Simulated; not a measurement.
# LiH2IO: structure types compared, part 4 of 4

2 trial structures of LiH2IO are relaxed, then compared.

DFT PBE, scalar-relativistic, plane waves, PAW.

### 9 What came out

What follows sums up all 4 parts. Changes of volume or cell count from the first structure of part 1.

Formation energies count from the elements, computed with the same settings in runs not shown here.

```
candidate                                                           start  space group at the end  atoms  volume (Å³/atom)  energy above the lowest (meV/atom)  gap on the mesh (eV)  formation energy (eV/atom)
        B     structure listed in a database for this formula (Pm, No. 6)                    Pmma     10             15.94                                 0.0                  3.60                      -1.135
        A  structure listed in a database for this formula (Pmma, No. 51)                    Pmma     10             15.95                                 0.0                  3.60                      -1.135
```

What this shows: B and A end within 0.1 meV/atom of each other in the same space group, most likely the same structure. The ranking holds among these candidates alone. Candidate B ended in another space group than at the start: Pm to Pmma. With -1.14 eV/atom the lowest lies under the elements, which doesn't yet make it stable against other compounds of them. These runs have no spin-orbit coupling; with I it would split and shift bands.

These are semilocal Kohn-Sham gaps, which aren't the measured quantity. Such gaps usually fall short of the measured ones; spin-orbit coupling, left out here, narrows gaps with I, so the two errors partly cancel.
